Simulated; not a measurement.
# BGeN (singlet): correlated methods under varied settings

Aim: run BGeN (singlet) at one geometry under a spread of methods and options, and see what each costs and gives.

Computed with an electronic-structure code, Gaussian basis. Level: the settings change from run to run.

29 further runs of the same task are left out: 8 for a known fault of the program, 9 that didn't finish, 12 set aside as unsound or not needed. Runs told in other sessions of the task aren't counted.

## 1. What is computed

The geometry is a PBE0/def2-TZVP stationary point (not a proven minimum) of the parent state, kept for this charge and spin. No spin-orbit coupling is included. The filled d shell of Ge may be among the frozen orbitals whatever the setting's name suggests.

3 atoms, charge 0, spin multiplicity 1.

Atoms are counted from 1 here; the program's logs count them from 0.

Bond lengths: B1–N2 1.267 Å, N2–Ge3 1.800 Å. Angles: B1–N2–Ge3 180.0°.

Geometry (Å):

```
B     0.00000    0.00000   -1.44460
N     0.00000    0.00000   -0.17770
Ge    0.00000    0.00000    1.62230
```

## 2. MP2 on UHF/def2-SVP

File in.yaml:

```yaml
crystal:
  periodic: [false, false, false]
  atoms:
    - {symbol: B, position_ang: [0.000000, 0.000000, -1.444600]}
    - {symbol: N, position_ang: [0.000000, 0.000000, -0.177700]}
    - {symbol: Ge, position_ang: [0.000000, 0.000000, 1.622300]}
basis:
  gaussian: {orbitals: def2-SVP}
magnetization: {spin_polarized: true, initial_magnetization: 0}
correlation: {method: mp2, electrons: valence}
accuracy: high
scf: {lower_state_search: off}
output: {forces: true}
```

Command:

```bash
> dft run in.yaml --threads 1 --pin off --events-out ev --progress --plain --max-ram 2393MiB
```

The log of the run:

```text
Functional definition: HF
  name "HF"
  cite "Fock, Z. Phys. 61, 126 (1930) doi:10.1007/BF01340294"
  parent pbe
  exchange = exact_x
  correlation = 0
these checks for a lower state are left out or cut short: starts, cluster_reference, orbital_swaps, neighbouring_geometries, increment
1114 factors; integrals over basis functions are off by at most 4.5e-9 eV
mean field evaluation 1: about -58610.6381 eV, gradient 3.0e1 eV
mean field evaluation 2: about -58610.6930 eV, gradient 3.0e1 eV
mean field evaluation 4: about -58615.6955 eV, gradient 2.7e0 eV
mean field evaluation 8: about -58615.7621 eV, gradient 2.3e-1 eV
mean field evaluation 16: about -58615.7626 eV, gradient 1.8e-8 eV
mean field -58615.76257566 eV, -2154.0895434648 hartree, gradient 1.8e-8 eV, S^2 0.000000; 0 other end points of the search recorded, 0 dependent functions left out
11 core orbitals not correlated: weight in the atoms' cores, before any rotation towards them, 1.000 or more for the frozen orbitals, at most 0.000 for the correlated occupied ones
reference -58615.76257566 eV, -2154.0895434648 hartree; 11, 11 occupied and 38, 38 virtual orbitals, 1114 factors
second order -11.59826417 eV of doubles, -0.00000000 eV of singles
the calculation of the forces begins
Total energy: -58627.36083984 eV, -2154.5157718115 hartree
Atom 0 at     0.000000     0.000000    -1.444600 Å, force    -0.000000     0.000000    -6.800317 eV/Å
Atom 1 at     0.000000     0.000000    -0.177700 Å, force     0.000000    -0.000000    10.239329 eV/Å
Atom 2 at     0.000000     0.000000     1.622300 Å, force    -0.000000    -0.000000    -3.439013 eV/Å
Dipole moment:    -0.000000     0.000000     1.512468 e Å
Checks for a lower state left out: starts, cluster_reference, orbital_swaps, neighbouring_geometries, increment
```

It took 7 s on 1 thread of Arm Neoverse N1, shared host.

From the report: ⟨S²⟩ of the determinant 0.000 (pure singlet: 0.00).

## 3. CCSDT on UHF/STO-3G

File in.yaml:

```yaml
crystal:
  periodic: [false, false, false]
  atoms:
    - {symbol: B, position_ang: [0.000000, 0.000000, -1.444600]}
    - {symbol: N, position_ang: [0.000000, 0.000000, -0.177700]}
    - {symbol: Ge, position_ang: [0.000000, 0.000000, 1.622300]}
basis:
  gaussian: {orbitals: STO-3G}
magnetization: {spin_polarized: true, initial_magnetization: 0}
correlation: {method: ccsdt, electrons: valence}
scf: {lower_state_search: light}
```

Launched as before.

The log of the run, cut to the lines that bear on the results:

```text
Functional definition: HF
  name "HF"
  cite "Fock, Z. Phys. 61, 126 (1930) doi:10.1007/BF01340294"
  parent pbe
[...]
387 factors; integrals over basis functions are off by at most 3.4e-8 eV
[...]
mean field -57953.54332467 eV, -2129.7534348590 hartree, gradient 1.5e-6 eV, S^2 1.113008; 16 other end points of the search recorded, 0 dependent functions left out
determinant -57953.54332467 eV, -2129.7534348590 hartree, with singles and doubles -57957.54435297 eV, -2129.9004699373 hartree
determinant -57952.22578733 eV, -2129.7050162549 hartree, with singles and doubles -57956.81801154 eV, -2129.8737773820 hartree
determinant -57952.21531254 eV, -2129.7046313134 hartree, with singles and doubles -57956.85597721 eV, -2129.8751725944 hartree
determinant -57950.57510234 eV, -2129.6443547003 hartree, with singles and doubles -57953.53514215 eV, -2129.7531341570 hartree
determinant -57948.79588334 eV, -2129.5789696080 hartree, with singles and doubles -57951.51468795 eV, -2129.6788838347 hartree
11 core orbitals not correlated: weight in the atoms' cores, before any rotation towards them, 1.000 or more for the frozen orbitals, at most 0.000 for the correlated occupied ones
reference -57953.54332467 eV, -2129.7534348590 hartree; 11, 11 occupied and 6, 6 virtual orbitals, 387 factors
second order -3.46737191 eV of doubles, -0.00000000 eV of singles
cycle   1  -3.49021194 eV  change   -2.3e-2 eV  update   1.2e-1
[...]
cycle  43  -4.43656134 eV  change    6.1e-7 eV  update   2.3e-6
WARN: the results are in doubt because among natural orbitals full CI differs from the method by +0.391 eV
Total energy: -57957.97988600 eV, -2129.9164754809 hartree
In doubt: among natural orbitals full CI differs from the method by +0.391 eV
```

Run time: 19 s. Hardware: 1 thread of Arm Neoverse N1, shared host.

From the report: ⟨S²⟩ of the determinant 1.113 (pure singlet: 0.00); correlation -4.4366 eV; T1 0.036; largest double amplitude 0.94. The determinant of CCSDT (⟨S²⟩ 1.11) is far from a pure spin state, so its energy mixes those of several spin states; high orders of coupled cluster remove much of that, low ones don't. The program marks this result as in doubt; its last lines say why.

## 4. CASSCF(4,4)/cc-pVDZ

File in.yaml:

```yaml
crystal:
  periodic: [false, false, false]
  atoms:
    - {symbol: B, position_ang: [0.000000, 0.000000, -1.444600]}
    - {symbol: N, position_ang: [0.000000, 0.000000, -0.177700]}
    - {symbol: Ge, position_ang: [0.000000, 0.000000, 1.622300]}
basis:
  gaussian: {orbitals: cc-pVDZ}
correlation: {active_space: {window: {electrons: 4, orbitals: 4}}}
accuracy: high
```

The command is unchanged.

The log of the run:

```text
Functional definition: HF
  name "HF"
  cite "Fock, Z. Phys. 61, 126 (1930) doi:10.1007/BF01340294"
  parent pbe
  exchange = exact_x
  correlation = 0
1090 factors; integrals over basis functions are off by at most 4.4e-9 eV
mean field evaluation 1: about -58618.7286 eV, gradient 4.3e1 eV
mean field evaluation 2: about -58618.9046 eV, gradient 4.3e1 eV
mean field evaluation 4: about -58623.8232 eV, gradient 3.7e0 eV
mean field evaluation 8: about -58623.9090 eV, gradient 2.2e-1 eV
mean field evaluation 16: about -58623.9093 eV, gradient 4.6e-7 eV
mean field -58623.90929923 eV, -2154.3889300338 hartree, gradient 1.4e-8 eV, S^2 0.000000; 0 other end points of the search recorded, 0 dependent functions left out
reference -58623.90929923 eV, -2154.3889300338 hartree; 22, 22 occupied and 33, 33 virtual orbitals, 1090 factors
state -58625.36719838 eV, -2154.4425068392 hartree
Total energy: -58625.36719838 eV, -2154.4425068392 hartree
```

Run time: 13 s. Hardware: 1 thread of Arm Neoverse N1, shared host.

From the report: 36 determinants; active occupations 1.95, 1.95, 0.05, 0.05.

## 5. CCSDT on UHF/STO-3G

Changes to in.yaml since step 4:

```diff
@@ -7,4 +7,4 @@
 basis:
-  gaussian: {orbitals: cc-pVDZ}
-correlation: {active_space: {window: {electrons: 4, orbitals: 4}}}
-accuracy: high
+  gaussian: {orbitals: STO-3G}
+magnetization: {spin_polarized: true, initial_magnetization: 0}
+correlation: {method: ccsdt, electrons: valence}
```

Same command.

The log of the run, cut to the lines that bear on the results:

```text
Functional definition: HF
  name "HF"
  cite "Fock, Z. Phys. 61, 126 (1930) doi:10.1007/BF01340294"
  parent pbe
[...]
387 factors; integrals over basis functions are off by at most 3.4e-8 eV
[...]
mean field -57953.54332467 eV, -2129.7534348590 hartree, gradient 1.5e-6 eV, S^2 1.113008; 16 other end points of the search recorded, 0 dependent functions left out
determinant -57953.54332467 eV, -2129.7534348590 hartree, with singles and doubles -57957.54435297 eV, -2129.9004699373 hartree
determinant -57952.22578733 eV, -2129.7050162549 hartree, with singles and doubles -57956.81801154 eV, -2129.8737773820 hartree
determinant -57952.21531254 eV, -2129.7046313134 hartree, with singles and doubles -57956.85597721 eV, -2129.8751725944 hartree
determinant -57950.57510234 eV, -2129.6443547003 hartree, with singles and doubles -57953.53514215 eV, -2129.7531341570 hartree
determinant -57948.79588334 eV, -2129.5789696080 hartree, with singles and doubles -57951.51468795 eV, -2129.6788838347 hartree
11 core orbitals not correlated: weight in the atoms' cores, before any rotation towards them, 1.000 or more for the frozen orbitals, at most 0.000 for the correlated occupied ones
reference -57953.54332467 eV, -2129.7534348590 hartree; 11, 11 occupied and 6, 6 virtual orbitals, 387 factors
second order -3.46737191 eV of doubles, -0.00000000 eV of singles
cycle   1  -3.49021194 eV  change   -2.3e-2 eV  update   1.2e-1
[...]
cycle  43  -4.43656134 eV  change    6.1e-7 eV  update   2.3e-6
WARN: the results are in doubt because among natural orbitals full CI differs from the method by +0.391 eV
Total energy: -57957.97988600 eV, -2129.9164754809 hartree
In doubt: among natural orbitals full CI differs from the method by +0.391 eV
```

Run time: 20 s. Hardware: 1 thread of Arm Neoverse N1, shared host.

From the report: ⟨S²⟩ of the determinant 1.113 (pure singlet: 0.00); correlation -4.4366 eV; T1 0.036; largest double amplitude 0.94. The determinant of CCSDT (⟨S²⟩ 1.11) is far from a pure spin state, so its energy mixes those of several spin states; high orders of coupled cluster remove much of that, low ones don't. Mind the lines of doubt at the end of the log.

## 6. BCCD(T) on RHF/def2-SVP

File in.yaml:

```yaml
crystal:
  periodic: [false, false, false]
  atoms:
    - {symbol: B, position_ang: [0.000000, 0.000000, -1.444600]}
    - {symbol: N, position_ang: [0.000000, 0.000000, -0.177700]}
    - {symbol: Ge, position_ang: [0.000000, 0.000000, 1.622300]}
basis:
  gaussian: {orbitals: def2-SVP}
magnetization: {spin_polarized: false}
correlation: {method: bccd_t, electrons: outside_noble_gas}
accuracy: high
scf: {lower_state_search: full}
```

The command is unchanged.

The log of the run, cut to the lines that bear on the results:

```text
Functional definition: HF
  name "HF"
  cite "Fock, Z. Phys. 61, 126 (1930) doi:10.1007/BF01340294"
  parent pbe
[...]
1114 factors; integrals over basis functions are off by at most 4.5e-9 eV
[...]
mean field -58615.76257566 eV, -2154.0895434648 hartree, gradient 1.7e-8 eV, S^2 0.000000; 0 other end points of the search recorded, 0 dependent functions left out
16 core orbitals not correlated: weight in the atoms' cores, before any rotation towards them, 0.998 or more for the frozen orbitals, at most 0.001 for the correlated occupied ones
reference -58615.76257566 eV, -2154.0895434648 hartree; 6, 6 occupied and 38, 38 virtual orbitals, 1114 factors
second order -8.04014387 eV of doubles, -0.00000000 eV of singles
cycle   1  -7.98111638 eV  change    5.9e-2 eV  update   1.4e-1
[...]
cycle  26  -8.50149897 eV  change   -1.0e-9 eV  update  8.2e-10
perturbative correction -0.53934888 eV, -0.0198207057 hartree
Total energy: -58624.80342352 eV, -2154.4217884953 hartree
```

It took 4.6 s on 1 thread of Arm Neoverse N1, shared host.

From the report: correlation -9.0408 eV; largest double amplitude 0.08.

[end of part 1 of 2]
